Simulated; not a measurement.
# WS₂ with one S vacancy: a line through an energy map

One line of a two-coordinate grid on WS₂ with one S vacancy (11 atoms in the cell, cell charge +2): shift of S9 across the path, along [1 2 0] is varied, at path of S9 from its site (0) to the vacancy (1), 3.100 Å = 0.000.

Computed with an electronic-structure code (DFT LDA+D3(BJ), scalar-relativistic, plane waves, PAW, unless a step's input says otherwise).

8 further runs of the same task are left out: 8 set aside as unsound or not needed.

### 1 Starting point

Symmetry: R3m, No. 160, trigonal system. Conventional cell: a = 3.100 Å, b = 3.100 Å, c = 17.125 Å, α = 90.00°, β = 90.00°, γ = 120.00°. W (site symmetry 3m) is surrounded by 6 S at 2.37 to 2.38 Å. S (site symmetry 3m) is surrounded by 3 W at 2.37 Å. S (site symmetry 3m) is surrounded by 3 W at 2.38 Å.

As a file:

```xyz
3
Lattice="1.5498 0.8948 5.7083 -1.5498 0.8948 5.7083 0.0000 -1.7895 5.7083" Properties=species:S:1:pos:R:3 pbc="T T T"
W     0.0000    0.0000   -0.0105
S     0.0000    0.0000   12.9664
S     0.0000    0.0000    9.8424
```

This cell was relaxed beforehand with the same method: volume 15.83 Å³/atom, gap on the mesh 0.54 eV.

### 2 What is varied

Atoms count from 1 in the order of the input.

An atom moved over a plane that holds its own site and a neighbouring vacancy.

First coordinate, path of S9 from its site (0) to the vacancy (1), 3.100 Å: 11 values from −0.125 to 1.125. Second coordinate, shift of S9 across the path, along [1 2 0]: 9 values from −0.700 Å.

Nothing else is relaxed (all other atoms held at the sites of the perfect crystal). Points are written as (first, second).

### 3 Point (0.000, −0.700 Å)

Contents of input.yaml:

```yaml
crystal:
  lattice:
    - [3.099543257, -5.3685664014, 0.0]
    - [6.199086514, 0.0, 0.0]
    - [3.099543257, -1.7895221338, 5.708267761]
  atoms:
    - { symbol: W, position: [0.5006136535, 0.0006136535, 0.9981590395] }
    - { symbol: W, position: [0.0006136535, 0.0006136535, 0.9981590395] }
    - { symbol: W, position: [0.5006136535, 0.5006136535, 0.9981590395] }
    - { symbol: W, position: [0.0006136535, 0.5006136535, 0.9981590395] }
    - { symbol: S, position: [0.7428304371, 0.2428304371, 0.2715086887] }
    - { symbol: S, position: [0.2428304371, 0.2428304371, 0.2715086887] }
    - { symbol: S, position: [0.7428304371, 0.7428304371, 0.2715086887] }
    - { symbol: S, position: [0.2428304371, 0.7428304371, 0.2715086887] }
    - { symbol: S, position: [0.4904502227, 0.2948672828, 0.7242322718] }
    - { symbol: S, position: [0.9252559094, 0.9252559094, 0.7242322718] }
    - { symbol: S, position: [0.4252559094, 0.9252559094, 0.7242322718] }
total_charge: 2
basis:
  ecutwfc: 420
kpoints:
  mp_grid: { grid: [6, 6, 6] }
hamiltonian:
  xc: lda
  pseudopotentials: { kind: paw, paw: { folder: soft_1 } }
  dispersion: d3bj
scf:
  occupations: { method: gaussian, width: 0.05 }
output:
  forces: true
  stress: true
  eigenvalues: true
```

Command:

```bash
> dft run input.yaml --threads 4 --pin off --max-ram 8192MiB --backend cpu --events-out ev --progress --plain --runs-dir out
```

Standard output, cut to the lines that bear on the results:

```text
Warning: <dir> the record states the generating functional pbe (its physics header spells it `PBE`), which answers neither for hamiltonian.xc's functional nor for the lda family's — results may be inconsistent (PPs are generated against a specific XC)
[...]
Warning: the engine holds no damping parameters fitted to this dispersion correction and functional, so the run takes those fitted to pbe (hamiltonian.dispersion, under Limitations)
Warning: RAYON_NUM_THREADS=4 ignored (pool sized by the plan → 4); use --threads N
[...]
Pseudopotentials: kind: paw
Pseudopotential: W, paw, valence charge 14, recommended cutoff 420 eV (normal), <dir>
Pseudopotential: S, paw, valence charge 6, recommended cutoff 420 eV (normal), <dir>
Functional definition: SPW92
[...]
Crystal: 11 atoms, lattice volume = 189.972 Å³
Basis set: ecut = 420 eV, 3745 PW (Γ)
Bands: 59, of which v1, the nominal top of the filled ones, is band 48 counted from 1 (47 counted from 0)
Symmetry: 2 space group operations
Space group: Cm (ITA 8), of the structure as read, at distance tolerance 5.7e-5 Å
k-points: 68 of 216 (time reversal used)
[...]
SCF iter   1: F=—  HF=-46649.674417 eV  |F-HF|=—  |Δ(HF+E_count)|=         —  Δρ=7.93e-2  dr2=4.51e1  ethr=3.10e-3  ⟨swp⟩=7.7  Hψ=20269  notcnv=0  defer=2
[...]
SCF iter  11: F=-46641.228290 eV  HF=-46641.228290 eV  |F-HF|=2.65e-8  |Δ(HF+E_count)|=   5.53e-8  Δρ=3.44e-6  dr2=4.01e-8  ethr=1.04e-10  ⟨swp⟩=15.1  Hψ=21509  notcnv=0
[...]
SCF converged after 11 iterations
Free energy (F): -46641.228290 eV
[...]
E sigma→0 (E₀):  -46641.223550 eV
Entropy (-TS):   -0.009480 eV (-0.862 meV/atom)
Fermi energy:    11.489063 eV
[...]
--- Forces (eV/Å), atoms counted from 1 ---
  atom   1  W     -6.50274543    -3.75436182    10.25517791
  atom   2  W      0.41910647     0.24197123     0.38823713
  atom   3  W     -0.97868908    -0.75795740    -0.00248280
  atom   4  W     -1.14575490    -0.46859090    -0.00248280
  atom   5  S      0.32094691     0.18529878    -0.91585743
  atom   6  S      0.63807943     0.36839533    -0.10749990
  atom   7  S     -0.05408136    -0.99353410     0.25436750
  atom   8  S     -0.88746646     0.44993122     0.25436750
[...]
--- Stress (GPa, compression-positive) ---
        3.505164       2.040481     -10.009117
        2.040481       1.149020      -5.778766
      -10.009115      -5.778765      11.771982
  P = ⅓ Tr σ = 5.4754 GPa (54.754 kbar)
--- Band table (eV; the first three rows and the last of 68) ---
[...]
```

Wall time 17 s (4 threads of Intel Xeon Platinum 8259CL at 2.50GHz (Skylake/Cascade Lake), shared host); peak memory 0.9 GiB.

### 4 The run at (0.000, −0.525 Å)

input.yaml, as its differences from that of step 3:

```diff
@@ -14,3 +14,3 @@
     - { symbol: S, position: [0.2428304371, 0.7428304371, 0.2715086887] }
-    - { symbol: S, position: [0.4904502227, 0.2948672828, 0.7242322718] }
+    - { symbol: S, position: [0.4741516444, 0.3274644394, 0.7242322718] }
     - { symbol: S, position: [0.9252559094, 0.9252559094, 0.7242322718] }
@@ -32 +32,5 @@
   eigenvalues: true
+  write_density: true
+  write_potential: true
+  elf: true
+  volumetric_format: npy
```

Command:

```bash
> dft run input.yaml --threads 4 --pin off --max-ram 8192MiB --backend cpu --events-out ev --progress --plain --runs-dir out
```

Standard output:

```text
[... 38 lines left out ...]
SCF 1 converged in 10 iterations: F = -46643.099817 eV  dr2 = 6.58e-8
SCF converged after 10 iterations
Free energy (F): -46643.099817 eV
Harris-Foulkes:  -46643.099817 eV  (|F-HF|=4.05e-8)
Internal energy: -46643.090844 eV  (E = F + TS)
E sigma→0 (E₀):  -46643.095330 eV
Entropy (-TS):   -0.008972 eV (-0.816 meV/atom)
Fermi energy:    11.414288 eV
--- Per-component energies (eV) ---
  E_band       = -750.602259
  E_kinetic    = 2406.208513
  E_local      = -6071.682674  (includes V_loc(G=0)·N_el)
  E_nonlocal   = 169.707030
  E_hartree    = 2483.505512
  E_xc         = -1662.334915
  E_vxc        = -1482.932735  (∫ρ·V_xc dr)
  E_paw        = -37334.101551  (= ΣΔE_a)
  E_vpaw       = -738.907319  (= ΣTr[D̂ρ^β])
  E_aug_tail   = 0.000592  (compensation charges beyond the density's cutoff)
  E_ewald      = -6631.672924
  E_disp       = -4.925808  (pairwise vdW)
  E_core_change = 2.205381  (= ΣΔE_core)
  E_smearing   = -0.008972  (= −TS)
  E_closure    = -0.000000  (closes the sum)
  E_deformation_potential = 37.378969  (in the stress; not in F)
  Σ components = -46643.099817   (vs F -46643.099817, Δ=0.00e0)
--- Forces (eV/Å), atoms counted from 1 ---
  atom   1  W     -4.34838895    -2.51054353     5.62869829
  atom   2  W      0.31718074     0.18312439     0.23278151
  atom   3  W     -0.96854653    -0.68879608    -0.15284539
  atom   4  W     -1.08078817    -0.49438786    -0.15284539
  atom   5  S      0.30230917     0.17453828    -0.73470456
  atom   6  S      0.62273417     0.35953574    -0.03323067
  atom   7  S     -0.00067841    -0.87874612     0.19455217
  atom   8  S     -0.76135567     0.43878554     0.19455217
  atom   9  S      7.78320094     4.49363316    -5.18579237
  atom  10  S     -0.47368637    -1.33380343     0.00440866
  atom  11  S     -1.39195084     0.25667728     0.00440866
  max |Σ_I F_I| component: 3.01e-5 eV/Å
--- Stress (GPa, compression-positive) ---
        1.721047       1.858848      -7.167266
        1.858848      -0.425366      -4.138023
       -7.167267      -4.138024       4.939933
  P = ⅓ Tr σ = 2.0785 GPa (20.785 kbar)
--- Band table (eV; the first three rows and the last of 68) ---
  k-point 0: bands = ["-62.4690", "-62.4516", "-62.4478", "-62.2871", "-26.9917", "-26.9454", "-26.8194", "-26.8139", "-26.6788", "-26.6588", "-26.6297", "-26.6243", "-26.5182", "-26.5059", "-26.4491", "-26.4283", "-3.6428", "-1.4571", "-1.1440", "-1.0503", "-0.9764", "-0.9476", "-0.8459", "4.0947", "4.8802", "5.2404", "5.3232", "5.6711", "6.0126", "6.2987", "7.2567", "7.4221", "7.5779", "8.3391", "8.4571", "8.4803", "8.8096", "8.8381", "9.2923", "9.3600", "9.6963", "9.7587", "10.0393", "10.5147", "10.8075", "11.0614", "11.1950", "11.3878", "11.9005", "12.9543", "13.0987", "14.5170", "14.5675", "14.7091", "14.7387", "14.9070", "15.0577", "15.1503", "15.1898"]
  k-point 1: bands = ["-62.4690", "-62.4516", "-62.4478", "-62.2871", "-26.9917", "-26.9454", "-26.8194", "-26.8139", "-26.6788", "-26.6588", "-26.6297", "-26.6243", "-26.5182", "-26.5059", "-26.4491", "-26.4283", "-3.5555", "-1.6569", "-1.1616", "-1.0786", "-0.9621", "-0.9202", "-0.8027", "4.2392", "4.9299", "5.0943", "5.1980", "5.8200", "6.1261", "6.4416", "7.2296", "7.3108", "7.4700", "8.2942", "8.3419", "8.5019", "8.9005", "8.9561", "9.3208", "9.4601", "9.4967", "9.8229", "10.1167", "10.5457", "10.6733", "10.8588", "11.2046", "11.5322", "12.0279", "12.9945", "13.1495", "14.5067", "14.5518", "14.7176", "14.7528", "14.8611", "15.0223", "15.1430", "15.1791"]
  k-point 2: bands = ["-62.4690", "-62.4516", "-62.4478", "-62.2871", "-26.9917", "-26.9454", "-26.8195", "-26.8139", "-26.6788", "-26.6588", "-26.6297", "-26.6243", "-26.5182", "-26.5059", "-26.4491", "-26.4283", "-3.3257", "-2.0624", "-1.1894", "-1.1368", "-0.9561", "-0.8724", "-0.7288", "4.4727", "4.8578", "4.9389", "5.1882", "6.1411", "6.3564", "6.7518", "7.0601", "7.0701", "7.2607", "8.2115", "8.2121", "8.4935", "8.9685", "9.0886", "9.1211", "9.4382", "9.7151", "9.9457", "10.2528", "10.4261", "10.5937", "10.7212", "11.2195", "11.5665", "12.2125", "13.0865", "13.2551", "14.4789", "14.5250", "14.7498", "14.7961", "14.8032", "14.9924", "15.0356", "15.1228"]
  k-point 67: bands = ["-62.4639", "-62.4537", "-62.4503", "-62.2875", "-26.9357", "-26.8386", "-26.7921", "-26.7342", "-26.7062", "-26.6743", "-26.6491", "-26.6214", "-26.5798", "-26.5506", "-26.5226", "-26.4740", "-2.7400", "-2.1588", "-1.6985", "-1.3876", "-1.0493", "-0.8291", "-0.6581", "5.0809", "5.4872", "5.7071", "5.9261", "6.2330", "6.4606", "6.9294", "7.0404", "7.1394", "7.3312", "7.6508", "7.9793", "8.1945", "8.5023", "8.5862", "8.7951", "9.1469", "9.4619", "9.6427", "9.9565", "10.1083", "10.5251", "10.7038", "10.9567", "11.1978", "11.4141", "12.5413", "13.2035", "13.7991", "13.9163", "14.1353", "14.2666", "14.6158", "14.8689", "14.9509", "15.1271"]
```

Run time: 23 s. Hardware: 4 threads of Intel Xeon Platinum 8259CL at 2.50GHz (Skylake/Cascade Lake), shared host; peak memory 0.91 GiB.

The maps below are laid out on this run's own conventional cell (a, b, c = 10.737, 6.199, 6.737 Å).

Density in a lattice plane of the grid's cell (edges 10.74 and 6.74 Å, at 0.250 of the third edge), which holds W and S.

Ten even steps from ' ' (0.03 e/Å³) to '@' (5.16 e/Å³):
```
        --@@##::                --@@##::        
        ........::::..          ........::::..  
            ....  ....              ..::  ....  
            ........                ........    
            ....                    ....        
                                                
  ....                    ....                  
......                ........                ..
  ....              ....  ....              ....
::..          ........::::..          ........::
          ::##%%--..              ::##%%--..    
        ..@@@@@@..              ..@@@@@@..      
```
Columns run along the first of these edges and rows up along the second, over one cell in 24 and 12 even steps from the bottom left corner. Atoms in the plane (fractional): W at (0.25, 1.00), W at (0.75, 1.00), S at (0.01, 0.27), S at (0.51, 0.27), S at (0.82, 0.72), S at (0.32, 0.72).

ELF in the same plane.

Values, 8 rows by 12 columns:
```
0.26 0.21 0.52 0.48 0.69 0.69 0.26 0.21 0.52 0.48 0.69 0.69
0.10 0.22 0.19 0.85 0.01 0.73 0.10 0.22 0.19 0.85 0.01 0.72
0.13 0.06 0.28 0.88 0.88 0.19 0.13 0.06 0.28 0.88 0.88 0.19
0.14 0.65 0.10 0.61 0.11 0.01 0.14 0.65 0.10 0.61 0.11 0.01
0.90 0.89 0.11 0.04 0.07 0.23 0.90 0.90 0.11 0.04 0.07 0.23
0.01 0.73 0.05 0.18 0.19 0.83 0.01 0.73 0.05 0.18 0.19 0.83
0.71 0.28 0.18 0.43 0.43 0.71 0.71 0.28 0.18 0.43 0.43 0.71
0.32 0.48 0.43 0.05 0.34 0.19 0.32 0.48 0.43 0.05 0.34 0.19
```
Columns run along the first of these edges and rows up along the second, over one cell in 12 and 8 even steps from the bottom left corner. Atoms in the plane (fractional): W at (0.25, 1.00), W at (0.75, 1.00), S at (0.01, 0.27), S at (0.51, 0.27), S at (0.82, 0.72), S at (0.32, 0.72).

Both are smooth fields of the valence electrons: close to the nuclei they are not physical.

The highest ELF values outside the cores: 0.95 in the shell around S, 0.8 Å from S; 0.95 beside S, off the lines to its neighbours, 0.8 Å from S; 0.88 on the S–W line, 0.9 Å from S.

### 5 Point (0.000, −0.350 Å)

input.yaml, as its differences from that of step 4:

```diff
@@ -14,3 +14,3 @@
     - { symbol: S, position: [0.2428304371, 0.7428304371, 0.2715086887] }
-    - { symbol: S, position: [0.4741516444, 0.3274644394, 0.7242322718] }
+    - { symbol: S, position: [0.4578530661, 0.3600615961, 0.7242322718] }
     - { symbol: S, position: [0.9252559094, 0.9252559094, 0.7242322718] }
```

Command:

```bash
> dft run input.yaml --threads 4 --pin off --max-ram 8192MiB --backend cpu --events-out ev --progress --plain --runs-dir out
```

Standard output, cut to the lines that bear on the results:

```text
Warning: <dir> the record states the generating functional pbe (its physics header spells it `PBE`), which answers neither for hamiltonian.xc's functional nor for the lda family's — results may be inconsistent (PPs are generated against a specific XC)
[...]
Warning: the engine holds no damping parameters fitted to this dispersion correction and functional, so the run takes those fitted to pbe (hamiltonian.dispersion, under Limitations)
Warning: RAYON_NUM_THREADS=4 ignored (pool sized by the plan → 4); use --threads N
[...]
Pseudopotentials: kind: paw
Pseudopotential: W, paw, valence charge 14, recommended cutoff 420 eV (normal), <dir>
Pseudopotential: S, paw, valence charge 6, recommended cutoff 420 eV (normal), <dir>
Functional definition: SPW92
[...]
Crystal: 11 atoms, lattice volume = 189.972 Å³
Basis set: ecut = 420 eV, 3745 PW (Γ)
Bands: 59, of which v1, the nominal top of the filled ones, is band 48 counted from 1 (47 counted from 0)
Symmetry: 2 space group operations
Space group: Cm (ITA 8), of the structure as read, at distance tolerance 5.7e-5 Å
k-points: 68 of 216 (time reversal used)
[...]
SCF iter   1: F=—  HF=-46652.098668 eV  |F-HF|=—  |Δ(HF+E_count)|=         —  Δρ=7.45e-2  dr2=4.16e1  ethr=3.10e-3  ⟨swp⟩=7.7  Hψ=19598  notcnv=0
[...]
SCF iter  11: F=-46644.376029 eV  HF=-46644.376029 eV  |F-HF|=1.56e-8  |Δ(HF+E_count)|=   3.68e-8  Δρ=2.60e-6  dr2=2.53e-8  ethr=1.04e-10  ⟨swp⟩=10.2  Hψ=27975  notcnv=0
[...]
SCF converged after 11 iterations
Free energy (F): -46644.376029 eV
[...]
E sigma→0 (E₀):  -46644.370548 eV
Entropy (-TS):   -0.010960 eV (-0.996 meV/atom)
Fermi energy:    11.373676 eV
[...]
--- Forces (eV/Å), atoms counted from 1 ---
  atom   1  W     -2.48157197    -1.43273624     2.64082450
  atom   2  W      0.35360917     0.20415635     0.13924098
  atom   3  W     -0.77617508    -0.68678662    -0.19339515
  atom   4  W     -0.98286220    -0.32879403    -0.19339515
  atom   5  S      0.23159761     0.13371294    -0.59436092
  atom   6  S      0.60131899     0.34717168     0.01321702
  atom   7  S      0.02142621    -0.77633416     0.14311735
  atom   8  S     -0.66161199     0.40672272     0.14311735
[...]
--- Stress (GPa, compression-positive) ---
       -0.100392       1.321067      -4.422302
        1.321067      -1.625829      -2.553217
       -4.422302      -2.553217       0.896776
  P = ⅓ Tr σ = -0.2765 GPa (-2.765 kbar)
--- Band table (eV; the first three rows and the last of 68) ---
[...]
```

Run time: 25 s. Hardware: 4 threads of Intel Xeon Platinum 8259CL at 2.50GHz (Skylake/Cascade Lake), shared host; peak memory 0.93 GiB.

Axes a, b and c in the maps are those of this run's conventional cell (a, b, c = 10.737, 6.199, 6.737 Å).

Density in a lattice plane of the grid's cell (edges 10.74 and 6.74 Å, at 0.250 of the third edge), which holds W and S.

Values in e/Å³, 8 rows by 12 columns:
```
0.19 0.17 1.35 1.58 0.72 0.66 0.19 0.17 1.35 1.58 0.72 0.66
0.09 0.12 0.16 0.78 0.28 0.64 0.09 0.12 0.16 0.78 0.28 0.64
0.05 0.05 0.11 0.94 0.94 0.10 0.05 0.05 0.11 0.94 0.94 0.10
0.06 0.17 0.11 0.18 0.08 0.02 0.06 0.17 0.11 0.18 0.08 0.02
0.93 0.91 0.09 0.07 0.08 0.11 0.93 0.91 0.09 0.07 0.08 0.11
0.24 0.63 0.09 0.19 0.21 0.76 0.24 0.63 0.09 0.19 0.21 0.76
0.71 0.19 0.18 1.37 1.32 0.74 0.71 0.19 0.18 1.37 1.32 0.74
0.27 0.20 1.02 5.15 1.01 0.26 0.27 0.20 1.02 5.16 1.01 0.26
```
Columns run along the first of these edges and rows up along the second, over one cell in 12 and 8 even steps from the bottom left corner. Atoms in the plane (fractional): W at (0.25, 1.00), W at (0.75, 1.00), S at (0.01, 0.27), S at (0.51, 0.27), S at (0.82, 0.72), S at (0.32, 0.72).

ELF in the same plane.

Ten even steps from '0' (0.01) to '9' (0.94):
```
333267743554333267743554
111133477685111133477685
022115950472022115950472
121028835840121028835840
000028999400000028999400
156303641000156303641000
999710000005999710000005
548600011158548600011158
047201121485047201121485
674111132586674111132586
543313775355543313775355
345346063112345346063112
```
Columns run along the first of these edges and rows up along the second, over one cell in 24 and 12 even steps from the bottom left corner. Atoms in the plane (fractional): W at (0.25, 1.00), W at (0.75, 1.00), S at (0.01, 0.27), S at (0.51, 0.27), S at (0.82, 0.72), S at (0.32, 0.72).

Both are smooth fields of the valence electrons: close to the nuclei they are not physical.

Maxima of ELF outside the ion cores: 0.95 in the shell around S, 0.8 Å from S; 0.95 beside S, off the lines to its neighbours, 0.8 Å from S; 0.88 on the S–W line, 0.9 Å from S.

### 6 Point (0.000, −0.175 Å)

input.yaml, as its differences from that of step 5:

```diff
@@ -14,3 +14,3 @@
     - { symbol: S, position: [0.2428304371, 0.7428304371, 0.2715086887] }
-    - { symbol: S, position: [0.4578530661, 0.3600615961, 0.7242322718] }
+    - { symbol: S, position: [0.4415544877, 0.3926587527, 0.7242322718] }
     - { symbol: S, position: [0.9252559094, 0.9252559094, 0.7242322718] }
```

Command:

```bash
> dft run input.yaml --threads 4 --pin off --max-ram 8192MiB --backend cpu --events-out ev --progress --plain --runs-dir out
```

Standard output, cut to the lines that bear on the results:

```text
[...]
SCF converged after 10 iterations
Free energy (F): -46645.092083 eV
[...]
E sigma→0 (E₀):  -46645.086807 eV
Entropy (-TS):   -0.010552 eV (-0.959 meV/atom)
Fermi energy:    11.358496 eV
[...]
--- Forces (eV/Å), atoms counted from 1 ---
  atom   1  W     -1.02379298    -0.59108715     0.84766135
  atom   2  W      0.49139221     0.28370543     0.10508364
  atom   3  W     -0.45136242    -0.70185452    -0.08910413
  atom   4  W     -0.83350506    -0.03996406    -0.08910413
  atom   5  S      0.12627262     0.07290353    -0.48477360
  atom   6  S      0.57157706     0.33000017     0.03178500
  atom   7  S      0.01647793    -0.68645352     0.08442440
  atom   8  S     -0.58624722     0.35749706     0.08442440
[...]
--- Stress (GPa, compression-positive) ---
       -1.450442       0.660921      -1.973089
        0.660921      -2.213608      -1.139163
       -1.973089      -1.139163      -1.137137
  P = ⅓ Tr σ = -1.6004 GPa (-16.004 kbar)
--- Band table (eV; the first three rows and the last of 68) ---
[...]
```

It took 22 s on 4 threads of Intel Xeon Platinum 8259CL at 2.50GHz (Skylake/Cascade Lake), shared host; peak memory 0.92 GiB.

### 7 Grid point (0.000, 0.000 Å)

input.yaml, as its differences from that of step 6:

```diff
@@ -14,3 +14,3 @@
     - { symbol: S, position: [0.2428304371, 0.7428304371, 0.2715086887] }
-    - { symbol: S, position: [0.4415544877, 0.3926587527, 0.7242322718] }
+    - { symbol: S, position: [0.4252559094, 0.4252559094, 0.7242322718] }
     - { symbol: S, position: [0.9252559094, 0.9252559094, 0.7242322718] }
@@ -32,5 +32 @@
   eigenvalues: true
-  write_density: true
-  write_potential: true
-  elf: true
-  volumetric_format: npy
```

Command:

```bash
> dft run input.yaml --threads 4 --pin off --max-ram 8192MiB --backend cpu --events-out ev --progress --plain --runs-dir out
```

Standard output, cut to the lines that bear on the results:

```text
[...]
SCF converged after 10 iterations
Free energy (F): -46645.317204 eV
[...]
E sigma→0 (E₀):  -46645.312722 eV
Entropy (-TS):   -0.008963 eV (-0.815 meV/atom)
Fermi energy:    11.356968 eV
[...]
--- Forces (eV/Å), atoms counted from 1 ---
  atom   1  W     -0.00000000     0.00000000    -0.15079276
  atom   2  W      0.63553484     0.36692621     0.13014458
  atom   3  W     -0.00000000    -0.73385243     0.13014458
  atom   4  W     -0.63553484     0.36692621     0.13014458
  atom   5  S      0.00000000     0.00000000    -0.37617426
  atom   6  S      0.52814629     0.30492540     0.03895406
  atom   7  S      0.00000000    -0.60985080     0.03895406
  atom   8  S     -0.52814629     0.30492540     0.03895406
[...]
--- Stress (GPa, compression-positive) ---
       -2.160355      -0.000000      -0.000000
       -0.000000      -2.160355      -0.000000
       -0.000000      -0.000000      -1.611952
  P = ⅓ Tr σ = -1.9776 GPa (-19.776 kbar)
--- Band table (eV; the first three rows and the last of 32) ---
[...]
```

It took 8.1 s on 4 threads of Intel Xeon Platinum 8259CL at 2.50GHz (Skylake/Cascade Lake), shared host; peak memory 0.7 GiB.

[end of part 1 of 2]
